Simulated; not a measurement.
# BaAlSiH: a listed cell, distorted in several ways

Aim: see how energy, forces, stress and gap of BaAlSiH answer to moves of single atoms, random distortions, swapped elements, distortions that keep the symmetry. Nothing is relaxed unless a step says so.

Computed with an electronic-structure code (DFT PBEsol, scalar-relativistic, plane waves, PAW, unless a step's input says otherwise).

### 1 Starting point

The structure is trigonal, space group P3m1 (No. 156). Conventional cell: a = 4.334 Å, b = 4.334 Å, c = 5.263 Å, α = 90.00°, β = 90.00°, γ = 120.00°. Ba (site symmetry 3m) has 3 H at 2.60 Å as nearest neighbours. Al (site symmetry 3m) has 1 H at 1.74 Å as nearest neighbours. Around Si (site symmetry 3m) lie 3 Al at 2.54 Å. H (site symmetry 3m) has 1 Al at 1.74 Å as nearest neighbours.

As a file:

```xyz
4
Lattice="4.3342 0.0000 0.0000 -2.1671 3.7536 0.0000 0.0000 0.0000 5.2626" Properties=species:S:1:pos:R:3 pbc="T T T"
Ba    0.0000    0.0000    0.0023
Al    2.1671    1.2512    2.4484
Si    0.0000    2.5024    2.8539
H     2.1671    1.2512    0.7100
```

The structure comes from the Materials Project (structure only).

### 2 A random distortion, cell strained

Against the listed cell: strain xx, yy, zz, yz, xz, xy = +5.3, +4.4, +5.0, -0.4, -0.5, +0.0 %; atoms moved by 0.10 Å root mean square, at most 0.15 Å.

input.yaml reads:

```yaml
crystal:
  lattice:
    - [4.562684653, -0.0011268992, -0.0204575539]
    - [-2.2823182498, 3.9187828764, -0.004372537]
    - [-0.0248392454, -0.0204713273, 5.525784851]
  atoms:
    - { symbol: Ba, position: [0.0039283975, -0.0074169763, -0.0086337441] }
    - { symbol: Al, position: [0.6754246368, 0.341837277, 0.4686493916] }
    - { symbol: Si, position: [0.3599601277, 0.6863733417, 0.5406234062] }
    - { symbol: H, position: [0.627353508, 0.3125396876, 0.1422600461] }
basis:
  ecutwfc: 420
kpoints:
  mp_grid: { grid: [9, 9, 8] }
hamiltonian:
  xc: pbesol
scf:
  occupations: { method: gaussian, width: 0.05 }
output:
  forces: true
  stress: true
  eigenvalues: true
```

Run with:

```bash
dft run input.yaml --threads 1 --pin off --max-ram 1331MiB --backend cpu --events-out ev --progress --plain --runs-dir out
```

The log of the run (excerpt; [...] marks lines left out):

```text
Warning: RAYON_NUM_THREADS=1 ignored (pool sized by the plan → 1); use --threads N
[...]
Pseudopotentials: kind: paw
Pseudopotential: Ba, paw, valence charge 10, recommended cutoff 420 eV (normal), Ba.paw
Pseudopotential: Al, paw, valence charge 3, recommended cutoff 420 eV (normal), Al.paw
Pseudopotential: Si, paw, valence charge 4, recommended cutoff 420 eV (normal), Si.paw
Pseudopotential: H, paw, valence charge 1, recommended cutoff 420 eV (normal), H.paw
Functional definition: PBEsol
[...]
Crystal: 4 atoms, lattice volume = 98.784 Å³
Basis set: ecut = 420 eV, 1899 PW (Γ), exchange–correlation on 64×64×80 points (8 copies of the dense FFT grid, shifted against one another)
Bands: 13, of which v1, the nominal top of the filled ones, is band 9 counted from 1 (8 counted from 0)
Symmetry: 1 space group operations
Space group: P1 (ITA 1), of the structure as read, at distance tolerance 4.6e-5 Å
k-points: 325 of 648 (time reversal used)
[...]
SCF iter   1: F=—  HF=-7025.723834 eV  |F-HF|=—  |Δ(HF+E_count)|=         —  Δρ=4.16e-3  dr2=3.90e-2  ethr=1.77e-3  ⟨swp⟩=7.3  Hψ=32293  notcnv=0
[...]
SCF iter   6: F=-7025.712831 eV  HF=-7025.712831 eV  |F-HF|=3.04e-9  |Δ(HF+E_count)|=   2.20e-7  Δρ=4.01e-6  dr2=2.09e-8  ethr=5.56e-10  ⟨swp⟩=6.8  Hψ=24692  notcnv=0
[...]
SCF converged after 6 iterations
Free energy (F): -7025.712831 eV
[...]
E sigma→0 (E₀):  -7025.712831 eV
Fermi energy:    5.730549 eV
[...]
--- Forces (eV/Å), atoms counted from 1 ---
  atom   1  Ba    -0.13697538     0.02297450     0.12535101
  atom   2  Al     0.15101857     0.08165404    -0.35418565
  atom   3  Si    -0.33237467    -0.31421960     0.09917115
  atom   4  H      0.31833189     0.20958865     0.12963525
[...]
--- Stress (GPa, compression-positive) ---
       -8.005199      -0.103519      -0.091892
       -0.103519      -6.907988      -0.132975
       -0.091892      -0.132975      -6.028984
  P = ⅓ Tr σ = -6.9807 GPa (-69.807 kbar)
--- Band table (eV; the first three rows and the last of 325) ---
  k-point 0: bands = ["-22.1344", "-7.3927", "-7.1689", "-7.1626", "-2.7236", "1.6473", "4.7037", "4.9661", "5.1951", "6.3100", "8.1342", "8.5885", "9.0235"]
[...]
```

It took 90 s on 1 thread of an x86-64 CPU, shared host; peak memory 0.71 GiB.

Sizes of the forces (eV/Å): Ba1 0.19, Al2 0.39, Si3 0.47, H4 0.40.

### 3 Random moves and strain, cell strained

Against the listed cell: strain xx, yy, zz, yz, xz, xy = +0.1, -0.5, -0.6, +0.5, -0.3, -0.2 %; atoms moved by 0.10 Å root mean square, at most 0.13 Å.

input.yaml reads:

```yaml
crystal:
  lattice:
    - [4.3402520967, -0.0086251128, -0.011962468]
    - [-2.1775956151, 3.7395088297, 0.0247489897]
    - [-0.0145246435, 0.02631276, 5.2332395854]
  atoms:
    - { symbol: Ba, position: [-0.016548052, 0.0086691239, 0.0174258559] }
    - { symbol: Al, position: [0.6758821511, 0.3470483423, 0.4495749957] }
    - { symbol: Si, position: [0.3312974052, 0.6645513398, 0.5399450281] }
    - { symbol: H, position: [0.6760351656, 0.313064524, 0.1359551203] }
basis:
  ecutwfc: 420
kpoints:
  mp_grid: { grid: [9, 9, 8] }
hamiltonian:
  xc: pbesol
scf:
  occupations: { method: gaussian, width: 0.05 }
output:
  forces: true
  stress: true
  eigenvalues: true
  populations: true
```

Run with:

```bash
dft run input.yaml --threads 1 --pin off --max-ram 1331MiB --backend cpu --events-out ev --progress --plain --runs-dir out
```

The log of the run (excerpt; [...] marks lines left out):

```text
Warning: RAYON_NUM_THREADS=1 ignored (pool sized by the plan → 1); use --threads N
[...]
[... 6 set-up lines as earlier in the session ...]
[...]
Crystal: 4 atoms, lattice volume = 84.837 Å³
Basis set: ecut = 420 eV, 1655 PW (Γ), exchange–correlation on 60×60×72 points (8 copies of the dense FFT grid, shifted against one another)
Bands: 13, of which v1, the nominal top of the filled ones, is band 9 counted from 1 (8 counted from 0)
[... 1 set-up line as earlier in the session ...]
Space group: P1 (ITA 1), of the structure as read, at distance tolerance 4.4e-5 Å
[...]
SCF converged after 6 iterations
Free energy (F): -7026.064375 eV
[...]
E sigma→0 (E₀):  -7026.064375 eV
Fermi energy:    7.266338 eV
[...]
--- Forces (eV/Å), atoms counted from 1 ---
  atom   1  Ba     0.51934015    -0.18532999    -0.49119785
  atom   2  Al    -0.23765484    -0.35728883     1.04473079
  atom   3  Si     0.13708160     0.28168091     0.06634126
  atom   4  H     -0.41876185     0.26093688    -0.61985805
[...]
--- Stress (GPa, compression-positive) ---
       -1.376820      -0.392613      -0.063192
       -0.392612      -1.370531      -0.186085
       -0.063192      -0.186084      -0.011826
  P = ⅓ Tr σ = -0.9197 GPa (-9.197 kbar)
--- Band table (eV; the first three rows and the last of 325) ---
  k-point 0: bands = ["-20.4158", "-5.8032", "-5.4554", "-5.4180", "-1.8664", "2.4368", "6.2147", "6.2780", "6.5170", "8.0867", "9.6750", "9.8218", "10.8669"]
[...]
--- Löwdin populations: 4 sites ---
  site symbol       q [e]
     0     Ba      8.2425
     1     Al      3.1821
     2     Si      4.8770
     3      H      1.3475
  spilling = 0.019500 (of n_electrons = 18.000000)
```

Wall time 87 s (1 thread of an x86-64 CPU, shared host); peak memory 0.71 GiB.

Site by site:

| atom | Löwdin electrons |
| --- | --- |
| Ba1 | 8.24 |
| Al2 | 3.18 |
| Si3 | 4.88 |
| H4 | 1.35 |

The Löwdin counts miss 0.35 of the 18 electrons, which the atomic orbitals do not span, so they are no charges.

Sizes of the forces (eV/Å): Ba1 0.74, Al2 1.13, Si3 0.32, H4 0.79.

### 4 A change within the space group

The change: strain xx, yy, zz, yz, xz, xy = +0.2, +0.2, -2.8, +0.0, +0.0, +0.0 %; atoms moved by 0.03 Å root mean square, at most 0.04 Å.

input.yaml reads:

```yaml
crystal:
  lattice:
    - [4.3415957072, 0.0, 0.0]
    - [-2.1707978536, 3.7599321753, 0.0]
    - [0.0, 0.0, 5.1136217784]
  atoms:
    - { symbol: Ba, position: [0.0, 0.0, 0.0077969416] }
    - { symbol: Al, position: [0.66666667, 0.33333333, 0.4676769734] }
    - { symbol: Si, position: [0.33333333, 0.66666667, 0.540727562] }
    - { symbol: H, position: [0.66666667, 0.33333333, 0.1266995231] }
basis:
  ecutwfc: 420
kpoints:
  mp_grid: { grid: [9, 9, 8] }
hamiltonian:
  xc: pbesol
scf:
  occupations: { method: gaussian, width: 0.05 }
output:
  forces: true
  stress: true
  eigenvalues: true
```

Run with:

```bash
dft run input.yaml --threads 1 --pin off --max-ram 1331MiB --backend cpu --events-out ev --progress --plain --runs-dir out
```

The log of the run (excerpt; [...] marks lines left out):

```text
Warning: RAYON_NUM_THREADS=1 ignored (pool sized by the plan → 1); use --threads N
[...]
[... 6 set-up lines as earlier in the session ...]
[...]
Crystal: 4 atoms, lattice volume = 83.475 Å³
Basis set: ecut = 420 eV, 1619 PW (Γ), exchange–correlation on 60×60×72 points (8 copies of the dense FFT grid, shifted against one another)
Bands: 13, of which v1, the nominal top of the filled ones, is band 9 counted from 1 (8 counted from 0)
Symmetry: 6 space group operations
Space group: P3m1 (ITA 156), of the structure as read, at distance tolerance 4.4e-5 Å
[...]
SCF iter   6: F=-7026.210431 eV  HF=-7026.210431 eV  |F-HF|=1.42e-9  |Δ(HF+E_count)|=   8.60e-8  Δρ=3.60e-6  dr2=1.24e-8  ethr=5.56e-10  ⟨swp⟩=5.9  Hψ=5932  notcnv=0
[...]
SCF converged after 6 iterations
Free energy (F): -7026.210431 eV
[...]
E sigma→0 (E₀):  -7026.210431 eV
Fermi energy:    7.303190 eV
[...]
--- Forces (eV/Å), atoms counted from 1 ---
  atom   1  Ba     0.00000000     0.00000000    -0.09076089
  atom   2  Al     0.00000000     0.00000000     0.06725209
  atom   3  Si     0.00000000     0.00000000     0.06911954
  atom   4  H      0.00000000     0.00000000    -0.04557803
[...]
--- Stress (GPa, compression-positive) ---
       -1.776827      -0.000000      -0.000000
        0.000000      -1.776827       0.000000
        0.000000       0.000000      -0.882409
  P = ⅓ Tr σ = -1.4787 GPa (-14.787 kbar)
--- Band table (eV; the first three rows and the last of 81) ---
  k-point 0: bands = ["-20.1314", "-5.5311", "-5.1530", "-5.1530", "-1.7808", "2.9554", "6.3169", "6.3774", "6.3774", "8.1369", "9.9549", "9.9549", "11.2195"]
[...]
```

Wall time 17 s (1 thread of an x86-64 CPU, shared host); peak memory 0.44 GiB.

### 5 A distortion that keeps the symmetry

The change: strain xx, yy, zz, yz, xz, xy = -1.3, -1.3, +4.7, +0.0, +0.0, +0.0 %; atoms moved by 0.15 Å root mean square, at most 0.23 Å.

input.yaml reads:

```yaml
crystal:
  lattice:
    - [4.2787494081, 0.0, 0.0]
    - [-2.1393747041, 3.7055056838, 0.0]
    - [0.0, 0.0, 5.5109444544]
  atoms:
    - { symbol: Ba, position: [0.0, 0.0, -0.0347712774] }
    - { symbol: Al, position: [0.66666667, 0.33333333, 0.4608555013] }
    - { symbol: Si, position: [0.33333333, 0.66666667, 0.5375423749] }
    - { symbol: H, position: [0.66666667, 0.33333333, 0.1792744013] }
basis:
  ecutwfc: 420
kpoints:
  mp_grid: { grid: [9, 9, 8] }
hamiltonian:
  xc: pbesol
scf:
  occupations: { method: gaussian, width: 0.05 }
output:
  forces: true
  stress: true
  eigenvalues: true
```

Run with:

```bash
dft run input.yaml --threads 1 --pin off --max-ram 1331MiB --backend cpu --events-out ev --progress --plain --runs-dir out
```

The log of the run (excerpt; [...] marks lines left out):

```text
Warning: RAYON_NUM_THREADS=1 ignored (pool sized by the plan → 1); use --threads N
[...]
[... 6 set-up lines as earlier in the session ...]
[...]
Crystal: 4 atoms, lattice volume = 87.376 Å³
Basis set: ecut = 420 eV, 1729 PW (Γ), exchange–correlation on 60×60×80 points (8 copies of the dense FFT grid, shifted against one another)
Bands: 13, of which v1, the nominal top of the filled ones, is band 9 counted from 1 (8 counted from 0)
[... 2 set-up lines as earlier in the session ...]
[...]
SCF iter   6: F=-7025.883555 eV  HF=-7025.883555 eV  |F-HF|=1.59e-8  |Δ(HF+E_count)|=   3.64e-7  Δρ=5.98e-6  dr2=4.88e-8  ethr=5.56e-10  ⟨swp⟩=7.0  Hψ=6415  notcnv=0
[...]
SCF converged after 6 iterations
Free energy (F): -7025.883555 eV
[...]
E sigma→0 (E₀):  -7025.883555 eV
Fermi energy:    6.758136 eV
[...]
--- Forces (eV/Å), atoms counted from 1 ---
  atom   1  Ba     0.00000000     0.00000000     0.41077818
  atom   2  Al     0.00000000     0.00000000     1.25882635
  atom   3  Si    -0.00000000    -0.00000000     0.29718661
  atom   4  H     -0.00000000     0.00000000    -1.96681301
[...]
--- Stress (GPa, compression-positive) ---
       -0.666895       0.000000      -0.000000
        0.000000      -0.666895       0.000000
       -0.000000       0.000000      -0.250612
  P = ⅓ Tr σ = -0.5281 GPa (-5.281 kbar)
--- Band table (eV; the first three rows and the last of 81) ---
  k-point 0: bands = ["-20.9117", "-6.2512", "-5.8747", "-5.8747", "-2.1795", "2.4757", "5.5737", "6.3076", "6.3076", "8.1146", "9.7353", "9.7353", "10.4493"]
[...]
```

Run time: 18 s. Hardware: 1 thread of an x86-64 CPU, shared host; peak memory 0.45 GiB.

### 6 A single atom displaced

Against the listed cell: atom 3 (Si) moved by 0.04 Å.

input.yaml reads:

```yaml
crystal:
  lattice:
    - [4.3342275204, 0.0, 0.0]
    - [-2.1671137602, 3.7535511384, 0.0]
    - [0.0, 0.0, 5.262552]
  atoms:
    - { symbol: Ba, position: [0.0, 0.0, 0.000436] }
    - { symbol: Al, position: [0.66666667, 0.33333333, 0.465248] }
    - { symbol: Si, position: [0.33333333, 0.66666667, 0.5508579844] }
    - { symbol: H, position: [0.66666667, 0.33333333, 0.13491] }
basis:
  ecutwfc: 420
kpoints:
  mp_grid: { grid: [9, 9, 8] }
hamiltonian:
  xc: pbesol
scf:
  occupations: { method: gaussian, width: 0.05 }
output:
  forces: true
  stress: true
  eigenvalues: true
  populations: true
```

Run with:

```bash
dft run input.yaml --threads 1 --pin off --max-ram 1331MiB --backend cpu --events-out ev --progress --plain --runs-dir out
```

The log of the run (excerpt; [...] marks lines left out):

```text
Warning: RAYON_NUM_THREADS=1 ignored (pool sized by the plan → 1); use --threads N
[...]
[... 6 set-up lines as earlier in the session ...]
[...]
Crystal: 4 atoms, lattice volume = 85.615 Å³
Basis set: ecut = 420 eV, 1691 PW (Γ), exchange–correlation on 60×60×72 points (8 copies of the dense FFT grid, shifted against one another)
Bands: 13, of which v1, the nominal top of the filled ones, is band 9 counted from 1 (8 counted from 0)
[... 2 set-up lines as earlier in the session ...]
[...]
SCF converged after 6 iterations
Free energy (F): -7026.185958 eV
[...]
E sigma→0 (E₀):  -7026.185958 eV
Fermi energy:    7.030824 eV
[...]
--- Forces (eV/Å), atoms counted from 1 ---
  atom   1  Ba     0.00000000    -0.00000000     0.06410739
  atom   2  Al     0.00000000     0.00000000     0.08993328
  atom   3  Si    -0.00000000    -0.00000000    -0.07615223
  atom   4  H     -0.00000000    -0.00000000    -0.07786557
[...]
--- Stress (GPa, compression-positive) ---
       -2.109261       0.000000       0.000000
        0.000000      -2.109261       0.000000
        0.000000       0.000000      -2.332729
  P = ⅓ Tr σ = -2.1838 GPa (-21.838 kbar)
--- Band table (eV; the first three rows and the last of 81) ---
  k-point 0: bands = ["-20.4877", "-5.8660", "-5.4944", "-5.4944", "-1.9345", "2.6888", "5.8909", "6.2955", "6.2955", "8.0836", "9.8008", "9.8008", "10.8234"]
[...]
--- Löwdin populations: 4 sites ---
  site symbol       q [e]
     0     Ba      8.2531
     1     Al      3.1734
     2     Si      4.8781
     3      H      1.3522
  spilling = 0.019070 (of n_electrons = 18.000000)
```

Wall time 21 s (1 thread of an x86-64 CPU, shared host); peak memory 0.44 GiB.

Per atom:

```
atom  Löwdin electrons
 Ba1              8.25
 Al2              3.17
 Si3              4.88
  H4              1.35
```

The Löwdin counts miss 0.34 of the 18 electrons, which the atomic orbitals do not span, so they are no charges.

### 7 Substitution of an element, cell strained: Ba → Mg, first probe

Against the listed cell: Mg takes all sites of Ba, and lengths are scaled by 0.907 as a first guess of the size; strain xx, yy, zz, yz, xz, xy = +4.3, +4.3, +4.3, +0.0, +0.0, +0.0 %.

input.yaml reads:

```yaml
crystal:
  lattice:
    - [4.1008122129, 0.0, 0.0]
    - [-2.0504061064, 3.5514075524, 0.0]
    - [0.0, 0.0, 4.9791427448]
  atoms:
    - { symbol: Mg, position: [0.0, 0.0, 0.000436] }
    - { symbol: Al, position: [0.66666667, 0.33333333, 0.465248] }
    - { symbol: Si, position: [0.33333333, 0.66666667, 0.542307] }
    - { symbol: H, position: [0.66666667, 0.33333333, 0.13491] }
basis:
  ecutwfc: 420
kpoints:
  mp_grid: { grid: [6, 6, 4] }
hamiltonian:
  xc: pbesol
scf:
  occupations: { method: gaussian, width: 0.1 }
output:
  forces: true
  stress: true
  eigenvalues: true
```

Run with:

```bash
dft run input.yaml --threads 1 --pin off --max-ram 1331MiB --backend cpu --events-out ev --progress --plain --runs-dir out
```

The log of the run (excerpt; [...] marks lines left out):

```text
Warning: RAYON_NUM_THREADS=1 ignored (pool sized by the plan → 1); use --threads N
[...]
[... 1 set-up line as earlier in the session ...]
Pseudopotential: Mg, paw, valence charge 10, recommended cutoff 420 eV (normal), Mg.paw
[... 4 set-up lines as earlier in the session ...]
[...]
Crystal: 4 atoms, lattice volume = 72.515 Å³
Basis set: ecut = 420 eV, 1397 PW (Γ), exchange–correlation on 60×60×72 points (8 copies of the dense FFT grid, shifted against one another)
Bands: 13, of which v1, the nominal top of the filled ones, is band 9 counted from 1 (8 counted from 0)
[... 1 set-up line as earlier in the session ...]
Space group: P3m1 (ITA 156), of the structure as read, at distance tolerance 4.2e-5 Å
[...]
SCF iter   6: F=-3072.844488 eV  HF=-3072.844488 eV  |F-HF|=5.59e-9  |Δ(HF+E_count)|=   1.53e-7  Δρ=2.62e-6  dr2=8.41e-9  ethr=5.56e-10  ⟨swp⟩=5.4  Hψ=1490  notcnv=0
[...]
SCF converged after 6 iterations
Free energy (F): -3072.844488 eV
[...]
E sigma→0 (E₀):  -3072.842461 eV
Entropy (-TS):   -0.004054 eV (-1.013 meV/atom)
Fermi energy:    4.761403 eV
[...]
--- Forces (eV/Å), atoms counted from 1 ---
  atom   1  Mg    -0.00000000     0.00000000    -0.24439749
  atom   2  Al    -0.00000000     0.00000000     0.37101207
  atom   3  Si    -0.00000000     0.00000000     1.01952555
  atom   4  H     -0.00000000    -0.00000000    -1.14615400
[...]
--- Stress (GPa, compression-positive) ---
       -2.408541      -0.000000      -0.000000
       -0.000000      -2.408541       0.000000
       -0.000000       0.000000      -3.374408
  P = ⅓ Tr σ = -2.7305 GPa (-27.305 kbar)
--- Band table (eV; the first three rows and the last of 24) ---
  k-point 0: bands = ["-72.0636", "-39.0057", "-38.9979", "-38.9979", "-5.0373", "0.0704", "2.5530", "4.5620", "4.5620", "6.6265", "7.5488", "7.5488", "8.4940"]
[...]
```

Run time: 4 s. Hardware: 1 thread of an x86-64 CPU, shared host; peak memory 0.35 GiB.

### 8 Substitution of an element, cell strained: Ba → Mg

input.yaml, as its differences from that of step 7:

```diff
@@ -13,3 +13,3 @@
 kpoints:
-  mp_grid: { grid: [6, 6, 4] }
+  mp_grid: { grid: [12, 12, 8] }
 hamiltonian:
```

Run with:

```bash
dft run input.yaml --threads 1 --pin off --max-ram 1331MiB --backend cpu --events-out ev --progress --plain --runs-dir out
```

The log of the run (excerpt; [...] marks lines left out):

```text
Warning: RAYON_NUM_THREADS=1 ignored (pool sized by the plan → 1); use --threads N
[...]
[... 6 set-up lines as earlier in the session ...]
[...]
Crystal: 4 atoms, lattice volume = 72.515 Å³
Basis set: ecut = 420 eV, 1397 PW (Γ), exchange–correlation on 60×60×72 points (8 copies of the dense FFT grid, shifted against one another)
Bands: 13, of which v1, the nominal top of the filled ones, is band 9 counted from 1 (8 counted from 0)
[... 2 set-up lines as earlier in the session ...]
[...]
SCF iter   7: F=-3072.872611 eV  HF=-3072.872611 eV  |F-HF|=4.13e-8  |Δ(HF+E_count)|=   2.50e-7  Δρ=7.17e-6  dr2=4.12e-8  ethr=5.56e-10  ⟨swp⟩=5.0  Hψ=7981  notcnv=0
[...]
SCF converged after 7 iterations
Free energy (F): -3072.872611 eV
[...]
E sigma→0 (E₀):  -3072.871286 eV
Entropy (-TS):   -0.002651 eV (-0.663 meV/atom)
Fermi energy:    4.680579 eV
[...]
--- Forces (eV/Å), atoms counted from 1 ---
  atom   1  Mg    -0.00000000     0.00000000    -0.23165633
  atom   2  Al    -0.00000000     0.00000000     0.36265646
  atom   3  Si     0.00000000     0.00000000     1.02135713
  atom   4  H      0.00000000    -0.00000000    -1.15240644
[...]
--- Stress (GPa, compression-positive) ---
       -2.409672      -0.000000       0.000000
       -0.000000      -2.409672       0.000000
        0.000000       0.000000      -3.434263
  P = ⅓ Tr σ = -2.7512 GPa (-27.512 kbar)
--- Band table (eV; the first three rows and the last of 131) ---
  k-point 0: bands = ["-71.9882", "-38.9300", "-38.9231", "-38.9231", "-5.0611", "0.0474", "2.5458", "4.5291", "4.5291", "6.6161", "7.5354", "7.5354", "8.4809"]
[...]
```

Run time: 17 s. Hardware: 1 thread of an x86-64 CPU, shared host; peak memory 0.46 GiB.

### 9 Results

```
step                                                case  energy (meV/atom)  pressure (GPa)  largest force (eV/Å)  gap on the mesh (eV)
   2                  a random distortion, cell strained               +0.0            -7.0                  0.47                  0.53
   3              random moves and strain, cell strained              -87.9            -0.9                  1.13                  0.73
   4                     a change within the space group             -124.4            -1.5                  0.09                  0.72
   5                a distortion that keeps the symmetry              -42.7            -0.5                  1.97                  0.40
   6                             a single atom displaced             -118.3            -2.2                  0.09                  0.65
   8  substitution of an element, cell strained: Ba → Mg                n/a            -2.8                  1.15                  0.00
```

Energies are counted from step 2, with the smearing taken to zero. Other atoms or functionals have another zero of energy (n/a). A gap of 0.00 means none on the mesh at this level.

What this shows: Among the distorted cells of the listed formula and level the largest force, 1.97 eV/Å, acts on H4 in step 5. Among the distorted cells of the listed formula and level the gap runs from 0.40 eV to 0.73 eV.

These are semilocal Kohn-Sham gaps, which aren't the measured quantity. Such gaps usually fall short of the measured ones.
